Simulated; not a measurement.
# Au: single points about a listed cell, part 2 of 2

Aim: see how energy, forces, stress and gap of Au answer to moves of single atoms, further strains and shifts, swapped elements. Nothing is relaxed unless a step says so.

DFT PBE, scalar-relativistic, plane waves, PAW. The steps go on from the part before.

### 6 Substitution of an element, cell strained: Au → Ta, first probe

The change: Ta takes all sites of Au, and lengths are scaled by 1.150 as a first guess of the size; strain xx, yy, zz, yz, xz, xy = -0.3, +0.9, +1.6, +0.0, +0.0, +0.0 %; atoms moved by 0.06 Å root mean square, at most 0.06 Å.

Contents of input.yaml:

```yaml
crystal:
  lattice:
    - [1.6183322011, -2.9649244819, 0.0]
    - [1.6183322011, 2.9649244819, 0.0]
    - [0.0, 0.0, 5.7145346141]
  atoms:
    - { symbol: Ta, position: [0.6535905732, 0.3464094268, 0.25] }
    - { symbol: Ta, position: [0.3464094268, 0.6535905732, 0.75] }
basis:
  ecutwfc: 420
kpoints:
  mp_grid: { grid: [6, 6, 4] }
hamiltonian:
  xc: pbe
scf:
  occupations: { method: gaussian, width: 0.1 }
output:
  forces: true
  stress: true
  eigenvalues: true
```

Command:

```console
$ dft run input.yaml --threads 1 --pin off --max-ram 1331MiB --backend cpu --events-out ev --progress --plain --runs-dir out
```

Log (excerpt; [...] marks lines left out):

```text
Warning: RAYON_NUM_THREADS=1 ignored (pool sized by the plan → 1); use --threads N
[...]
Pseudopotentials: kind: paw
Pseudopotential: Ta, paw, valence charge 13, recommended cutoff 420 eV (normal), Ta.paw
Functional definition: PBE
[...]
Crystal: 2 atoms, lattice volume = 54.839 Å³
Basis set: ecut = 420 eV, 1083 PW (Γ), exchange–correlation on 48×48×80 points (8 copies of the dense FFT grid, shifted against one another)
Bands: 17, of which v1, the nominal top of the filled ones, is band 13 counted from 1 (12 counted from 0)
Symmetry: 8 space group operations
Space group: Cmcm (ITA 63), of the structure as read, at distance tolerance 3.8e-5 Å
k-points: 39 of 144
[...]
SCF iter   1: F=—  HF=-19861.414160 eV  |F-HF|=—  |Δ(HF+E_count)|=         —  Δρ=4.52e-3  dr2=5.46e-3  ethr=1.77e-3  ⟨swp⟩=4.5  Hψ=3011  notcnv=0
[...]
SCF iter   6: F=-19861.415750 eV  HF=-19861.415750 eV  |F-HF|=3.35e-10  |Δ(HF+E_count)|=   3.74e-8  Δρ=3.61e-6  dr2=7.19e-9  ethr=3.85e-10  ⟨swp⟩=4.3  Hψ=2187  notcnv=0
[...]
SCF converged after 6 iterations
Free energy (F): -19861.415750 eV
[...]
E sigma→0 (E₀):  -19861.403422 eV
Entropy (-TS):   -0.024656 eV (-12.328 meV/atom)
Fermi energy:    11.531249 eV
[...]
--- Forces (eV/Å), atoms counted from 1 ---
  atom   1  Ta     0.00000000     0.28221845     0.00000000
  atom   2  Ta     0.00000000    -0.28221845     0.00000000
[...]
--- Stress (GPa, compression-positive) ---
      -36.869403       0.000000       0.000000
        0.000000     -33.205668       0.000000
        0.000000       0.000000     -31.323959
  P = ⅓ Tr σ = -33.7997 GPa (-337.997 kbar)
--- Band table (eV; the first three rows and the last of 39) ---
  k-point 0: bands = ["-57.0432", "-57.0324", "-23.5147", "-23.3030", "-23.2935", "-23.2668", "-23.2341", "-23.2153", "4.9938", "7.9771", "11.2549", "11.4581", "11.5849", "12.1527", "12.4520", "12.6852", "12.9258"]
[...]
```

It took 1.5 s on 1 thread of an x86-64 CPU, shared host; peak memory 0.37 GiB.

### 7 Substitution of an element, cell strained: Au → Ta

input.yaml, as its differences from that of step 6:

```diff
@@ -11,3 +11,3 @@
 kpoints:
-  mp_grid: { grid: [6, 6, 4] }
+  mp_grid: { grid: [14, 14, 8] }
 hamiltonian:
@@ -20 +20,5 @@
   eigenvalues: true
+  write_density: true
+  write_potential: true
+  elf: true
+  volumetric_format: npy
```

Command:

```console
$ dft run input.yaml --threads 1 --pin off --max-ram 1331MiB --backend cpu --events-out ev --progress --plain --runs-dir out
```

Log (excerpt; [...] marks lines left out):

```text
Warning: RAYON_NUM_THREADS=1 ignored (pool sized by the plan → 1); use --threads N
[...]
Pseudopotentials: kind: paw
Pseudopotential: Ta, paw, valence charge 13, recommended cutoff 420 eV (normal), Ta.paw
Functional definition: PBE
[...]
Crystal: 2 atoms, lattice volume = 54.839 Å³
Basis set: ecut = 420 eV, 1083 PW (Γ), exchange–correlation on 48×48×80 points (8 copies of the dense FFT grid, shifted against one another)
Bands: 17, of which v1, the nominal top of the filled ones, is band 13 counted from 1 (12 counted from 0)
Symmetry: 8 space group operations
Space group: Cmcm (ITA 63), of the structure as read, at distance tolerance 3.8e-5 Å
k-points: 285 of 1568
[...]
SCF iter   1: F=—  HF=-19861.427322 eV  |F-HF|=—  |Δ(HF+E_count)|=         —  Δρ=4.71e-3  dr2=6.81e-3  ethr=1.77e-3  ⟨swp⟩=4.5  Hψ=21671  notcnv=0
[...]
SCF iter   6: F=-19861.428770 eV  HF=-19861.428770 eV  |F-HF|=8.99e-10  |Δ(HF+E_count)|=   5.99e-8  Δρ=3.95e-6  dr2=8.29e-9  ethr=3.85e-10  ⟨swp⟩=8.2  Hψ=29433  notcnv=0
[...]
SCF converged after 6 iterations
Free energy (F): -19861.428770 eV
[...]
E sigma→0 (E₀):  -19861.416627 eV
Entropy (-TS):   -0.024286 eV (-12.143 meV/atom)
Fermi energy:    11.544580 eV
[...]
--- Forces (eV/Å), atoms counted from 1 ---
  atom   1  Ta     0.00000000     0.24491893     0.00000000
  atom   2  Ta     0.00000000    -0.24491893     0.00000000
[...]
--- Stress (GPa, compression-positive) ---
      -36.853095       0.000000       0.000000
        0.000000     -33.924537       0.000000
        0.000000       0.000000     -30.751291
  P = ⅓ Tr σ = -33.8430 GPa (-338.430 kbar)
--- Band table (eV; the first three rows and the last of 285) ---
  k-point 0: bands = ["-57.0357", "-57.0250", "-23.5122", "-23.2937", "-23.2909", "-23.2575", "-23.2252", "-23.2064", "4.9946", "7.9826", "11.2517", "11.4600", "11.5920", "12.1602", "12.4591", "12.6926", "12.9278"]
[...]
```

Run time: 12 s. Hardware: 1 thread of an x86-64 CPU, shared host; peak memory 0.52 GiB.

Axes a, b and c in the maps are those of this run's conventional cell (a, b, c = 3.237, 5.930, 5.715 Å).

Density in a lattice plane of the grid's cell (edges 5.93 and 5.71 Å, at 0.000 of the third edge), which holds Ta.

Values in e/Å³, 12 rows by 12 columns:
```
0.10 0.11 0.13 0.15 0.15 0.16 0.21 0.55 0.88 0.39 0.16 0.11
0.13 0.15 0.17 0.17 0.16 0.18 0.50 3.02 4.11 2.09 0.27 0.14
0.15 0.18 0.20 0.19 0.17 0.21 0.94 4.22 3.23 3.55 0.41 0.16
0.13 0.15 0.17 0.17 0.16 0.18 0.50 3.02 4.11 2.09 0.27 0.14
0.10 0.11 0.13 0.15 0.15 0.16 0.21 0.55 0.88 0.39 0.16 0.11
0.09 0.10 0.12 0.16 0.19 0.17 0.16 0.17 0.19 0.16 0.12 0.10
0.10 0.11 0.16 0.39 0.88 0.55 0.21 0.16 0.15 0.15 0.13 0.11
0.13 0.14 0.27 2.09 4.11 3.02 0.50 0.18 0.16 0.17 0.17 0.15
0.15 0.16 0.41 3.55 3.23 4.22 0.94 0.21 0.17 0.19 0.20 0.18
0.13 0.14 0.27 2.09 4.11 3.02 0.50 0.18 0.16 0.17 0.17 0.15
0.10 0.11 0.16 0.39 0.88 0.55 0.21 0.16 0.15 0.15 0.13 0.11
0.09 0.10 0.12 0.16 0.19 0.17 0.16 0.17 0.19 0.16 0.12 0.10
```
Columns run along the first of these edges and rows up along the second, over one cell in 12 and 12 even steps from the bottom left corner. Atoms in the plane (fractional): Ta at (0.35, 0.25), Ta at (0.65, 0.75).

ELF in the same plane.

Ten even steps from ' ' (0.00) to '@' (0.73):
```
++++++++++**########**++--::::----------====++++
++++++++++**##%%%%##**==::::++####**--::::--++++
**++++++++**####%%##++::::**@@@@@@@@##--..--++**
****++++++**####%%##==::==%%@@++==%%@@**::::++**
##****++++**####%%##==::++@@##..  ++@@##--::++**
****++++++**####%%##==::==%%@@++==%%@@**::::++**
**++++++++**####%%##++::::**@@@@@@@@##--..--++**
++++++++++**##%%%%##**==::::++####**--::::--++++
++++++++++**########**++--::::----------====++++
++++++++++++++++++==============++++++++++++++++
++++++====----------::::--++**########**++++++++
++++++--::::--**####++::::==**##%%%%##**++++++++
****++--..--##@@@@@@@@**::::++##%%####**++++++++
****++::::**@@%%==++@@%%==::==##%%####**++++++**
##**++::--##@@++  ..##@@++::==##%%####**++++****
****++::::**@@%%==++@@%%==::==##%%####**++++++**
****++--..--##@@@@@@@@**::::++##%%####**++++++++
++++++--::::--**####++::::==**##%%%%##**++++++++
++++++====----------::::--++**########**++++++++
++++++++++++++++==================++++++++++++++
```
Columns run along the first of these edges and rows up along the second, over one cell in 24 and 20 even steps from the bottom left corner. Atoms in the plane (fractional): Ta at (0.35, 0.25), Ta at (0.65, 0.75).

Both are smooth fields of the valence electrons: close to the nuclei they are not physical.

Outside the cores ELF peaks at 0.62 between the atoms, 2.0 Å from Ta.

### 8 A distortion of lower symmetry

The change: strain xx, yy, zz, yz, xz, xy = +3.6, +2.2, +6.3, +4.4, +0.6, -6.0 %; atoms moved by 0.25 Å root mean square, at most 0.25 Å.

Contents of input.yaml:

```yaml
crystal:
  lattice:
    - [1.6159670637, -2.6963820815, -0.1026542194]
    - [1.3092551007, 2.5270248857, 0.1200697844]
    - [0.0301908565, 0.2131953999, 5.2032986999]
  atoms:
    - { symbol: Au, position: [0.691108148, 0.4146462683, 0.27964158] }
    - { symbol: Au, position: [0.308891852, 0.5853537317, 0.72035842] }
basis:
  ecutwfc: 420
kpoints:
  mp_grid: { grid: [14, 16, 8] }
hamiltonian:
  xc: pbe
scf:
  occupations: { method: gaussian, width: 0.1 }
output:
  forces: true
  stress: true
  eigenvalues: true
```

Command:

```console
$ dft run input.yaml --threads 1 --pin off --max-ram 1331MiB --backend cpu --events-out ev --progress --plain --runs-dir out
```

Log (excerpt; [...] marks lines left out):

```text
Warning: RAYON_NUM_THREADS=1 ignored (pool sized by the plan → 1); use --threads N
[...]
Pseudopotentials: kind: paw
Pseudopotential: Au, paw, valence charge 19, recommended cutoff 420 eV (normal), Au.paw
Functional definition: PBE
[...]
Crystal: 2 atoms, lattice volume = 39.545 Å³
Basis set: ecut = 420 eV, 767 PW (Γ), exchange–correlation on 48×40×72 points (8 copies of the dense FFT grid, shifted against one another)
Bands: 23, of which v1, the nominal top of the filled ones, is band 19 counted from 1 (18 counted from 0)
Symmetry: 2 space group operations
Space group: P-1 (ITA 2), of the structure as read, at distance tolerance 3.4e-5 Å
k-points: 900 of 1792
[...]
SCF iter   1: F=—  HF=-26298.371274 eV  |F-HF|=—  |Δ(HF+E_count)|=         —  Δρ=1.88e-3  dr2=5.02e-4  ethr=1.77e-3  ⟨swp⟩=4.7  Hψ=77139  notcnv=0
[...]
SCF iter   6: F=-26298.372877 eV  HF=-26298.372877 eV  |F-HF|=2.82e-9  |Δ(HF+E_count)|=   1.20e-9  Δρ=4.41e-6  dr2=1.10e-8  ethr=2.15e-10  ⟨swp⟩=2.7  Hψ=79002  notcnv=0
[...]
SCF converged after 6 iterations
Free energy (F): -26298.372877 eV
[...]
E sigma→0 (E₀):  -26298.371035 eV
Entropy (-TS):   -0.003684 eV (-1.842 meV/atom)
Fermi energy:    16.849462 eV
[...]
--- Forces (eV/Å), atoms counted from 1 ---
  atom   1  Au    -0.04574130     0.07620254    -0.94381315
  atom   2  Au     0.04574130    -0.07620254     0.94381315
[...]
--- Stress (GPa, compression-positive) ---
       -4.900120       1.194080       0.394466
        1.194080      -4.301033       0.064468
        0.394466       0.064468      -3.971900
  P = ⅓ Tr σ = -4.3910 GPa (-43.910 kbar)
--- Band table (eV; the first three rows and the last of 900) ---
  k-point 0: bands = ["-88.1569", "-88.1496", "-39.6623", "-39.5694", "-39.5496", "-39.5419", "-39.5338", "-39.5257", "8.2851", "10.4172", "12.0932", "12.3122", "12.6437", "13.3876", "13.5137", "13.5841", "14.3852", "14.6792", "15.0763", "16.2971", "18.2286", "30.6679", "32.2465"]
[...]
```

Wall time 27 s (1 thread of an x86-64 CPU, shared host); peak memory 0.85 GiB.

Sizes of the forces (eV/Å): Au1 0.95, Au2 0.95.

### 9 Results

The summary covers parts 1 to 2.

| step | case | energy (meV/atom) | pressure (GPa) | largest force (eV/Å) | gap on the mesh (eV) |
| --- | --- | --- | --- | --- | --- |
| 2 | one atom moved | +0.0 | 3.3 | 0.31 | 0.00 |
| 4 | a change within a subgroup | +42.1* | 11.9 | 0.55 | 0.00 |
| 5 | a change within a subgroup | +261.3 | 21.7 | 3.26 | 0.00 |
| 7 | substitution of an element, cell strained: Au → Ta | n/a | -33.8 | 0.24 | 0.00 |
| 8 | a distortion of lower symmetry | +124.4* | -4.4 | 0.95 | 0.00 |

Energies are counted from step 2, with the smearing taken to zero; a star marks another k mesh, which can shift energies by itself, so starred rows don't rank against the others. Other atoms or functionals have another zero of energy (n/a). A gap of 0.00 means none on the mesh at this level.

What this shows: Among the distorted cells of the listed formula and level the largest force, 3.26 eV/Å, comes in step 5, shared by 2 atoms. The distorted cells of the listed formula and level show no gap on the mesh. Spin-orbit coupling is left out for Au, Ta.
